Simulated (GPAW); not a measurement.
Here is a GPAW 26.7.0 calculation.

run.py

```python
from ase import Atoms
from ase.eos import EquationOfState
from ase.io import Trajectory
from ase.units import GPa
from gpaw import GPAW, PW

atoms = Atoms(['In', 'In', 'As', 'As'],
              cell=[[4.3113997005, 0.0, 0.0],
                    [-2.1556998503, 3.7337816665, 0.0],
                    [0.0, 0.0, 7.08878558]],
              scaled_positions=[[0.3333333333, 0.6666666667, 0.00058814],
                                [0.6666666667, 0.3333333333, 0.50058814],
                                [0.3333333333, 0.6666666667, 0.37491186],
                                [0.6666666667, 0.3333333333, 0.87491186]],
              pbc=True)

traj = Trajectory('eos.traj', 'w')
volumes, energies = [], []
for x in [0.94, 0.96, 0.98, 1.0, 1.02, 1.04, 1.06]:
    a = atoms.copy()
    a.set_cell(atoms.cell * x**(1 / 3), scale_atoms=True)
    calc = GPAW(mode=PW(600),
                xc={'name': 'vdW-DF-cx', 'backend': 'libvdwxc'},
                kpts={'size': (5, 5, 3), 'gamma': True},
                occupations={'name': 'fermi-dirac', 'width': 0.05},
                nbands=31,
                convergence={'density': 1e-05, 'energy': 1e-05},
                maxiter=150,
                txt=f'eos-{x:.2f}.txt')
    a.calc = calc
    energies.append(a.get_potential_energy(force_consistent=True))
    volumes.append(a.get_volume())
    calc.write(f'eos-{x:.2f}.gpw')
    traj.write(a)
    print(f'{x:.2f} {volumes[-1]:10.4f} A^3 {energies[-1]:14.6f} eV', flush=True)

v0, e0, B = EquationOfState(volumes, energies, eos='birchmurnaghan').fit()
print(f'V0 = {v0:.4f} A^3, E0 = {e0:.6f} eV, B0 = {B / GPa:.2f} GPa')
```

Potentials or basis: GPAW PAW data sets (gpaw-data 1.2.1), pw.

Run with:

```bash
$ OMP_NUM_THREADS=1 python run.py
```

Question: What does it give for the pressure derivative of the bulk modulus?

Answer: 4.7.

Question: Estimate the bulk modulus at fixed shape and positions.

Answer: 53 GPa.

Energy against volume, from the lowest point:
| volume (Å³/atom) | energy (meV/atom) |
| --- | --- |
| 26.817 | 24.44 |
| 27.387 | 11.52 |
| 27.958 | 3.56 |
| 28.529 | 0.00 |
| 29.099 | 0.38 |
| 29.670 | 4.31 |
| 30.240 | 11.33 |

Caveat: the cell was scaled at fixed shape and fractional positions, which overstates the stiffness of a crystal with free parameters, most of all of layers and chains; the PAW data sets were made with another functional, which shifts forces and pressure a little.

Timing: the vdW-DF-cx equation of state behind this (4 atoms in its input) took 2.5 min (wall time) on one thread of Arm Neoverse V2. The host was shared with other jobs, which can slow a run.
